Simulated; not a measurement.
# La3H: from a guess to a relaxed structure, part 2 of 2

Aim: relax a trial structure of La3H and see where it ends.

DFT PBE, scalar-relativistic, plane waves, PAW. The steps go on from the part before.

**4. Final relaxation**

The end of the coarse run is made exact in the group found at a tolerance of 0.06 Å and reduced to its primitive cell.

input.yaml

```yaml
crystal:
  lattice:
    - [0.0, 3.8245346171, 3.8245346171]
    - [3.8245346171, 0.0, 3.8245346171]
    - [3.8245346171, 3.8245346171, 0.0]
  atoms:
    - { symbol: La, position: [0.25, 0.25, 0.25] }
    - { symbol: La, position: [0.75, 0.75, 0.75] }
    - { symbol: La, position: [0.5, 0.5, 0.5] }
    - { symbol: H, position: [0.0, 0.0, 0.0] }
basis:
  ecutwfc: 420
kpoints:
  mp_grid: { grid: [10, 10, 10] }
hamiltonian:
  xc: pbe
scf:
  occupations: { method: gaussian, width: 0.1 }
output:
  forces: true
  stress: true
  eigenvalues: true
relax:
  adjacent_minimum: "off"
  f_tol: 0.01
  max_steps: 80
  cell: { stress_tol: 0.05 }
```

Launch:

```
dft run input.yaml --threads 1 --pin off --max-ram 2048MiB --backend cpu --events-out ev --progress --plain --runs-dir out
```

Output:

```text
Warning: RAYON_NUM_THREADS=1 ignored (pool sized by the plan → 1); use --threads N
Engine: dft, aarch64-unknown-linux-gnu
Pseudopotentials: kind: paw
Pseudopotential: La, paw, valence charge 11, recommended cutoff 420 eV (normal), La.paw
Pseudopotential: H, paw, valence charge 1, recommended cutoff 420 eV (normal), H.paw
Functional definition: PBE
  parameter kappa = 0.804
  parameter beta = 0.06672455060314922
  exchange = pbe_x(kappa = kappa, mu = beta*pi^2/3)
  correlation = pbe_c(beta = beta)
Crystal: 4 atoms, lattice volume = 111.883 Å³
Basis set: ecut = 420 eV, 2133 PW (Γ), exchange–correlation on 80×80×80 points (8 copies of the dense FFT grid, shifted against one another)
Bands: 21, of which v1, the nominal top of the filled ones, is band 17 counted from 1 (16 counted from 0)
Symmetry: 48 space group operations
Space group: Fm-3m (ITA 225), of the structure as read, at distance tolerance 4.8e-5 Å
k-points: 47 of 1000
Non-local potential: La, projectors of the file, l = 0: 3, l = 1: 2, l = 2: 2, l = 3: 3
Non-local potential: H, projectors of the file, l = 0: 2, l = 1: 1
PAW form: soft (Blöchl's): semilocal exchange-correlation on the pseudo side does not see the compensation charge
PAW one-centre angular grid: La, 590 points (default); XC on 64 Gauss nodes
PAW one-centre angular grid: H, 110 points (default); XC on 64 Gauss nodes
Initial density: superposition of atomic densities (neutral atoms: chi_scale 0, normalization atom), corrected by the library's trained network
Initial wavefunctions: pseudopotential atomic-orbital guess
Functional: x = pbe(κ = 0.804, μ = 0.2195149727645171), c = pbe(β = 0.06672455060314922)
SCF iter   1: F=—  HF=-18763.592763 eV  |F-HF|=—  |Δ(HF+E_count)|=         —  Δρ=2.72e-3  dr2=1.38e-2  ethr=1.77e-3  ⟨swp⟩=5.4  Hψ=5004  notcnv=0
preconditioner: auto → Kerker (q_TF=auto, 2.237 Å⁻¹)  [metal: Δε(μ)=0.007 eV  Ē_g=11.563 eV  σ=0.100 eV  W_gap=0.04  n_scr=14 (ndim 8)  ℏωp=18.6 eV  f_vac=0.000  D(μ)=12.23/eV (n_scr^D=168)]
SCF iter   2: F=—  HF=-18763.589514 eV  |F-HF|=—  |Δ(HF+E_count)|=   3.25e-3  Δρ=1.29e-3  dr2=2.57e-3  ethr=4.04e-5  ⟨swp⟩=2.3  Hψ=2320  notcnv=0
SCF iter   3: F=—  HF=-18763.589788 eV  |F-HF|=—  |Δ(HF+E_count)|=   2.74e-4  Δρ=3.46e-4  dr2=1.59e-4  ethr=7.55e-6  ⟨swp⟩=2.0  Hψ=1332  notcnv=0
SCF iter   4: F=—  HF=-18763.589837 eV  |F-HF|=—  |Δ(HF+E_count)|=   4.96e-5  Δρ=8.63e-5  dr2=7.87e-6  ethr=4.67e-7  ⟨swp⟩=2.3  Hψ=1403  notcnv=0
SCF iter   5: F=—  HF=-18763.589833 eV  |F-HF|=—  |Δ(HF+E_count)|=   4.44e-6  Δρ=2.13e-5  dr2=5.60e-7  ethr=2.32e-8  ⟨swp⟩=2.3  Hψ=1804  notcnv=0
SCF iter   6: F=-18763.589833 eV  HF=-18763.589833 eV  |F-HF|=1.30e-9  |Δ(HF+E_count)|=   2.24e-7  Δρ=4.71e-6  dr2=3.29e-8  ethr=2.94e-10  ⟨swp⟩=8.5  Hψ=5099  notcnv=0
SCF 1 converged in 6 iterations: F = -18763.589833 eV  dr2 = 3.29e-8
relax step   1: F+E_penalty+E_count = -18763.58983296 eV  Δ(F+E_penalty+E_count) = +0.000e0 eV  max|allowed force component| = 1.735e-17 eV/Å  Δτ_max = 0.0000 Å  P = +0.242 GPa  Ω = 111.883 Å³  (6 SCF iters, dr2 threshold 1.00e-7 eV, accepted)
Crystal: 4 atoms, lattice volume = 112.782 Å³
Basis set: ecut = 420 eV, 2229 PW (Γ), exchange–correlation on 80×80×80 points (8 copies of the dense FFT grid, shifted against one another)
Initial density: handed on by an earlier stage of this run
Initial wavefunctions: those handed on with the density
iter 1 solved again at ethr=1.36e-6 eV; its pass at ethr=3.10e-3 eV (dr2=4.61e-4 eV) is discarded
SCF iter   1: F=—  HF=-18763.590919 eV  |F-HF|=—  |Δ(HF+E_count)|=         —  Δρ=5.19e-4  dr2=4.87e-4  ethr=1.36e-6  ⟨swp⟩=2.0  Hψ=7360  notcnv=0
preconditioner: auto → Kerker (q_TF=auto, 2.234 Å⁻¹)  [metal: Δε(μ)=0.008 eV  Ē_g=11.566 eV  σ=0.100 eV  W_gap=0.05  n_scr=14 (ndim 8)  ℏωp=18.5 eV  f_vac=0.000  D(μ)=12.28/eV (n_scr^D=168)]
SCF iter   2: F=—  HF=-18763.590818 eV  |F-HF|=—  |Δ(HF+E_count)|=   1.01e-4  Δρ=2.73e-4  dr2=1.40e-4  ethr=1.36e-6  ⟨swp⟩=1.9  Hψ=1146  notcnv=0
SCF iter   3: F=—  HF=-18763.590770 eV  |F-HF|=—  |Δ(HF+E_count)|=   4.83e-5  Δρ=6.24e-5  dr2=7.80e-6  ethr=4.13e-7  ⟨swp⟩=2.0  Hψ=1234  notcnv=0
SCF iter   4: F=—  HF=-18763.590769 eV  |F-HF|=—  |Δ(HF+E_count)|=   4.20e-7  Δρ=2.09e-5  dr2=9.93e-7  ethr=2.29e-8  ⟨swp⟩=2.0  Hψ=1195  notcnv=0
SCF iter   5: F=-18763.590769 eV  HF=-18763.590769 eV  |F-HF|=8.07e-9  |Δ(HF+E_count)|=   5.92e-8  Δρ=5.70e-6  dr2=4.13e-8  ethr=4.29e-10  ⟨swp⟩=8.0  Hψ=5760  notcnv=0
SCF 2 converged in 5 iterations: F = -18763.590769 eV  dr2 = 4.13e-8
relax step   2: F+E_penalty+E_count = -18763.59076923 eV  Δ(F+E_penalty+E_count) = -9.363e-4 eV  max|allowed force component| = 7.401e-17 eV/Å  Δτ_max = 0.0000 Å  P = +0.130 GPa  Ω = 112.782 Å³  energy of the carried Pulay correction = -1.035e-4 eV  (5 SCF iters, dr2 threshold 1.46e-7 eV, accepted)
Crystal: 4 atoms, lattice volume = 113.838 Å³
iter 1 solved again at ethr=1.82e-6 eV; its pass at ethr=3.10e-3 eV (dr2=6.20e-4 eV) is discarded
SCF iter   1: F=—  HF=-18763.591271 eV  |F-HF|=—  |Δ(HF+E_count)|=         —  Δρ=5.97e-4  dr2=6.52e-4  ethr=1.82e-6  ⟨swp⟩=2.0  Hψ=7423  notcnv=0
preconditioner: auto → Kerker (q_TF=auto, 2.231 Å⁻¹)  [metal: Δε(μ)=0.011 eV  Ē_g=11.550 eV  σ=0.100 eV  W_gap=0.06  n_scr=14 (ndim 8)  ℏωp=18.4 eV  f_vac=0.000  D(μ)=12.29/eV (n_scr^D=168)]
SCF iter   2: F=—  HF=-18763.591136 eV  |F-HF|=—  |Δ(HF+E_count)|=   1.35e-4  Δρ=3.13e-4  dr2=1.89e-4  ethr=1.82e-6  ⟨swp⟩=1.9  Hψ=1146  notcnv=0
SCF iter   3: F=—  HF=-18763.591083 eV  |F-HF|=—  |Δ(HF+E_count)|=   5.25e-5  Δρ=7.22e-5  dr2=1.06e-5  ethr=5.55e-7  ⟨swp⟩=2.0  Hψ=1234  notcnv=0
SCF iter   4: F=—  HF=-18763.591071 eV  |F-HF|=—  |Δ(HF+E_count)|=   1.17e-5  Δρ=2.40e-5  dr2=1.33e-6  ethr=3.13e-8  ⟨swp⟩=2.0  Hψ=1189  notcnv=0
SCF iter   5: F=—  HF=-18763.591071 eV  |F-HF|=—  |Δ(HF+E_count)|=   7.15e-8  Δρ=6.54e-6  dr2=5.57e-8  ethr=3.91e-9  ⟨swp⟩=2.0  Hψ=1289  notcnv=0
SCF iter   6: F=-18763.591071 eV  HF=-18763.591071 eV  |F-HF|=8.37e-11  |Δ(HF+E_count)|=   1.62e-8  Δρ=1.10e-6  dr2=1.11e-9  ethr=1.23e-10  ⟨swp⟩=7.5  Hψ=5374  notcnv=0
SCF 3 converged in 6 iterations: F = -18763.591071 eV  dr2 = 1.11e-9
relax step   3: F+E_penalty+E_count = -18763.59107138 eV  Δ(F+E_penalty+E_count) = -3.022e-4 eV  max|allowed force component| = 9.599e-17 eV/Å  Δτ_max = 0.0000 Å  P = -0.001 GPa  Ω = 113.838 Å³  energy of the carried Pulay correction = -2.241e-4 eV  (6 SCF iters, dr2 threshold 4.19e-8 eV, accepted)
Initial wavefunctions: pseudopotential atomic-orbital guess (no wavefunctions were taken with the density)
iter 1 solved again at ethr=3.74e-7 eV; its pass at ethr=3.10e-3 eV (dr2=1.27e-4 eV) is discarded
SCF iter   1: F=—  HF=-18763.591296 eV  |F-HF|=—  |Δ(HF+E_count)|=         —  Δρ=4.31e-5  dr2=7.73e-8  ethr=3.74e-7  ⟨swp⟩=4.3  Hψ=8340  notcnv=0
eigensolver tolerance schedule: the retry pair's looser diagonalisation over-reported the residual by 1643.28 of it (diagonalisation noise at 0.25 of the residual, at the tolerance the schedule requests for it); recorded, not acted on — ethr = c·dr2/N_el stays at c = 1.0e-1
preconditioner: auto → Kerker (q_TF=auto, 2.231 Å⁻¹)  [metal: Δε(μ)=0.012 eV  Ē_g=11.549 eV  σ=0.100 eV  W_gap=0.07  n_scr=14 (ndim 8)  ℏωp=18.4 eV  f_vac=0.000  D(μ)=12.28/eV (n_scr^D=168)]
SCF iter   2: F=—  HF=-18763.591297 eV  |F-HF|=—  |Δ(HF+E_count)|=   8.65e-7  Δρ=2.19e-5  dr2=2.16e-8  ethr=2.27e-10  ⟨swp⟩=2.8  Hψ=1946  notcnv=0
SCF iter   3: F=—  HF=-18763.591300 eV  |F-HF|=—  |Δ(HF+E_count)|=   3.77e-6  Δρ=6.49e-7  dr2=5.16e-10  ethr=6.36e-11  ⟨swp⟩=2.0  Hψ=1225  notcnv=0
SCF iter   4: F=—  HF=-18763.591300 eV  |F-HF|=—  |Δ(HF+E_count)|=  2.26e-10  Δρ=3.35e-7  dr2=7.23e-11  ethr=1.52e-12  ⟨swp⟩=2.0  Hψ=1824  notcnv=0
SCF iter   5: F=-18763.591300 eV  HF=-18763.591300 eV  |F-HF|=1.09e-11  |Δ(HF+E_count)|=  3.46e-10  Δρ=4.92e-8  dr2=1.36e-12  ethr=1.00e-12  ⟨swp⟩=5.2  Hψ=3853  notcnv=0
SCF 4 converged in 5 iterations: F = -18763.591300 eV  dr2 = 1.36e-12
relax step   4: F+E_penalty+E_count = -18763.59130036 eV  Δ(F+E_penalty+E_count) = -2.290e-4 eV  max|allowed force component| = 8.905e-17 eV/Å  Δτ_max = 0.0000 Å  P = -0.000 GPa  Ω = 113.838 Å³  stress off target by 2.76e-4 GPa  SCF on the basis re-selected at this cell (its energy is not comparable with the rows above)  (5 SCF iters)
basis re-selected at this cell: Δ(F+E_penalty+E_count) = -2.290e-4 eV, ΔP = +0.001 GPa vs the last step (what re-selecting the basis moved, of the pressure what is left beyond the Pulay correction that the steps carried, after the strain that the cell walked since its last selection, with what the two solves' SCF thresholds leave and, on support functions, any second-order correction that the steps lacked; it is no measure of the basis error at this ecutwfc). This SCF's stress stands 2.76e-4 GPa from its target on what of the cell is left free (relax.cell.stress_tol is 5.00e-2 GPa) and its largest allowed force component is 8.90e-17 eV/Å (relax.f_tol is 1.00e-2 eV/Å): within both
SCF converged after 5 iterations
Free energy (F): -18763.591300 eV
Harris-Foulkes:  -18763.591300 eV  (|F-HF|=1.09e-11)
Internal energy: -18763.529882 eV  (E = F + TS)
E sigma→0 (E₀):  -18763.560591 eV
Entropy (-TS):   -0.061419 eV (-15.355 meV/atom)
Fermi energy:    10.731016 eV
--- Per-component energies (eV) ---
  E_band       = -138.956440
  E_kinetic    = 596.616484
  E_local      = -1108.390569  (includes V_loc(G=0)·N_el)
  E_nonlocal   = 286.312663
  E_hartree    = 365.344007
  E_xc         = -427.411948
  E_vxc        = -455.215872  (∫ρ·V_xc dr)
  E_paw        = -16248.673020  (= ΣΔE_a)
  E_vpaw       = -188.966296  (= ΣTr[D̂ρ^β])
  E_aug_tail   = -0.000852  (compensation charges beyond the density's cutoff)
  E_ewald      = -2227.326648
  E_smearing   = -0.061419  (= −TS)
  E_closure    = 0.000000  (closes the sum)
  Σ components = -18763.591300   (vs F -18763.591300, Δ=0.00e0)
--- Forces (eV/Å), atoms counted from 1 ---
  atom   1  La    -0.00000000    -0.00000000    -0.00000000
  atom   2  La     0.00000000     0.00000000     0.00000000
  atom   3  La    -0.00000000     0.00000000    -0.00000000
  atom   4  H      0.00000000    -0.00000000     0.00000000
  max |Σ_I F_I| component: 4.16e-17 eV/Å
--- Stress (GPa, compression-positive) ---
       -0.000276       0.000000       0.000000
        0.000000      -0.000276      -0.000000
        0.000000      -0.000000      -0.000276
  P = ⅓ Tr σ = -0.0003 GPa (-0.003 kbar)
--- Band table (eV; the first three rows and the last of 47) ---
  k-point 0: bands = ["-22.2289", "-21.8495", "-21.5402", "-6.2223", "-6.2223", "-6.2223", "-5.9902", "-5.9902", "-5.9902", "-4.9238", "-4.9238", "-4.9238", "6.5716", "9.0610", "9.0610", "10.9524", "10.9524", "10.9524", "11.2351", "11.9976", "11.9976"]
  k-point 1: bands = ["-22.2161", "-21.8532", "-21.5509", "-6.3067", "-6.2682", "-6.2682", "-5.9465", "-5.9465", "-5.8641", "-4.9639", "-4.9194", "-4.9194", "6.6702", "9.1263", "9.1263", "10.4171", "10.9546", "10.9546", "11.5402", "11.9496", "11.9496"]
  k-point 2: bands = ["-22.1795", "-21.8641", "-21.5807", "-6.3915", "-6.3500", "-6.3500", "-5.8716", "-5.8716", "-5.6829", "-5.0544", "-4.9067", "-4.9067", "6.9167", "9.3131", "9.3131", "10.0103", "10.9257", "10.9257", "11.3147", "11.9297", "11.9297"]
  k-point 46: bands = ["-21.9347", "-21.9180", "-21.7878", "-6.8015", "-6.5139", "-6.2283", "-6.0475", "-5.4204", "-5.3933", "-5.0646", "-4.9265", "-4.8453", "7.2940", "9.4888", "9.6800", "10.2777", "10.8542", "10.9770", "11.3750", "11.5309", "11.8117"]
--- Relaxed structure (3 steps of the walk, 3 accepted, 1 SCFs on fresh bases) ---
  F+E_penalty+E_count = -18763.59130036 eV   max|allowed force component| = 8.905e-17 eV/Å   (the final SCF, on the basis selected at the relaxed cell)
  cell:  # Å, volume = 113.8375 Å³
    - [2.834300693298172e-34, 3.8466716836475734, 3.8466716836475734]
    - [3.8466716836475734, 1.7706417814312174e-33, 3.8466716836475734]
    - [3.8466716836475734, 3.8466716836475734, 1.4426272068135637e-33]
  atoms:
    - { symbol: La, position: [0.25000000000000006, 0.25000000000000006, 0.25000000000000006] }
    - { symbol: La, position: [0.7500000000000001, 0.7500000000000001, 0.7500000000000001] }
    - { symbol: La, position: [0.5000000000000001, 0.5000000000000001, 0.5000000000000001] }
    - { symbol: H, position: [4.359048289578105e-34, -3.561725377404974e-34, -1.8306953707133079e-34] }
```

Wall time 36 s (1 thread of Arm Neoverse V1, shared host); peak memory 0.43 GiB.

Relaxation path:

```
step  E - E(step 1) (eV/cell)  largest force component (eV/Å)  pressure (GPa)  volume (Å³)
   1                   0.0000                          0.0000            0.24       111.88
   2                  -0.0009                          0.0000            0.13       112.78
   3                  -0.0012                          0.0000            0.00       113.84
   4                  -0.0015                          0.0000            0.00       113.84
```

Step 1 is the start. Step 4 repeats the geometry before it on a plane-wave basis chosen anew for that cell, so its energy need not be comparable with the rows above.

Lengths and angles in the start's conventional setting:

|  | before | after | change |
| --- | --- | --- | --- |
| a (Å) | 7.649 | 7.693 | +0.6 % |
| b (Å) | 7.649 | 7.693 | +0.6 % |
| c (Å) | 7.649 | 7.693 | +0.6 % |
| volume (Å³/atom) | 27.97 | 28.46 | +1.7 % |
| shortest distance (Å) | 3.312 | 3.331 | +0.6 % |
| space group (0.01 Å) | Fm-3m | Fm-3m | same |

Forces and stress were held to the start's 48 operations: a distortion of lower symmetry was not tested.

**5. Variant: ecutwfc 600 eV, chi_scale 0.1**

input.yaml

```yaml
crystal:
  lattice:
    - [0.0, 3.8466716836, 3.8466716836]
    - [3.8466716836, 0.0, 3.8466716836]
    - [3.8466716836, 3.8466716836, 0.0]
  atoms:
    - { symbol: La, position: [0.25, 0.25, 0.25] }
    - { symbol: La, position: [0.75, 0.75, 0.75] }
    - { symbol: La, position: [0.5, 0.5, 0.5] }
    - { symbol: H, position: [0.0, 0.0, 0.0] }
basis:
  ecutwfc: "600 eV"
kpoints:
  mp_grid: { grid: [10, 10, 10] }
hamiltonian:
  xc: pbe
scf:
  occupations: { method: gaussian, width: 0.1 }
  initial_density: { chi_scale: 0.1 }
output:
  forces: true
  eigenvalues: true
  stress: true
```

Launch:

```
dft run input.yaml --threads 1 --pin off --max-ram 2048MiB --backend cpu --events-out ev --progress --plain --runs-dir out
```

Output, shortened:

```text
Warning: RAYON_NUM_THREADS=1 ignored (pool sized by the plan → 1); use --threads N
[...]
[... 4 set-up lines as earlier in the session ...]
[...]
Crystal: 4 atoms, lattice volume = 113.838 Å³
Basis set: ecut = 600 eV, 3839 PW (Γ), exchange–correlation on 90×90×90 points (8 copies of the dense FFT grid, shifted against one another)
Bands: 21, of which v1, the nominal top of the filled ones, is band 17 counted from 1 (16 counted from 0)
[... 2 set-up lines as earlier in the session ...]
k-points: 47 of 1000
[...]
SCF iter   1: F=—  HF=-18764.142885 eV  |F-HF|=—  |Δ(HF+E_count)|=         —  Δρ=3.16e-2  dr2=1.87e0  ethr=3.10e-3  ⟨swp⟩=5.3  Hψ=4903  notcnv=0
[...]
SCF iter   8: F=-18763.594388 eV  HF=-18763.594388 eV  |F-HF|=8.33e-9  |Δ(HF+E_count)|=   3.76e-8  Δρ=5.58e-6  dr2=3.30e-8  ethr=2.94e-10  ⟨swp⟩=8.6  Hψ=5975  notcnv=0
[...]
SCF converged after 8 iterations
Free energy (F): -18763.594388 eV
[...]
E sigma→0 (E₀):  -18763.563677 eV
Entropy (-TS):   -0.061422 eV (-15.355 meV/atom)
Fermi energy:    10.730846 eV
[...]
--- Forces (eV/Å), atoms counted from 1 ---
  atom   1  La     0.00000000     0.00000000    -0.00000000
  atom   2  La     0.00000000     0.00000000    -0.00000000
  atom   3  La     0.00000000    -0.00000000     0.00000000
  atom   4  H     -0.00000000     0.00000000     0.00000000
[...]
--- Stress (GPa, compression-positive) ---
       -0.003015      -0.000000      -0.000000
       -0.000000      -0.003015       0.000000
        0.000000       0.000000      -0.003015
  P = ⅓ Tr σ = -0.0030 GPa (-0.030 kbar)
--- Band table (eV; the first three rows and the last of 47) ---
[... band rows left out ...]
[...]
```

Wall time 14 s (1 thread of Arm Neoverse V1, shared host); peak memory 0.47 GiB.

| run | ending | energy change | pressure (GPa) | gap (eV) | force (eV/Å) | cycles | time |
| --- | --- | --- | --- | --- | --- | --- | --- |
| step 4 | converged | 0 | 0.0 | 0.00 | 0.00 | - | 36 s |
| variant | converged | -0.8 meV/atom | 0.0 | 0.00 | 0.00 | 8 | 14 s |

Changing the cutoff and start moves the energy by -0.8 meV/atom. More plane waves (600 against 420 eV) lower the energy, so the reference carries about that much basis error.

**6. Results**

This closing draws on all 2 parts. Changes of volume or cell count from the first structure of part 1.

```
                                                              quantity                                                                      value
                                symmetry at the end (tolerance 0.05 Å)                                                space group Fm-3m (No. 225)
                                                     conventional cell  a = 7.693 Å, b = 7.693 Å, c = 7.693 Å, α = 90.00°, β = 90.00°, γ = 90.00°
                                                                volume                                                              28.46 Å³/atom
energy over the elements (uncorrected; H, N, O, F and Cl as molecules)                                                              +0.65 eV/atom
                                                       gap on the mesh                                                               none (metal)
```

The space group Fm-3m (No. 225) is kept, and the volume per atom grows by 39.7 % from the first guess. With a positive formation energy it can't be a ground state. No finished test with a distortion of lower symmetry is shown, so the end may be a saddle point. Spin-orbit coupling is left out for La.
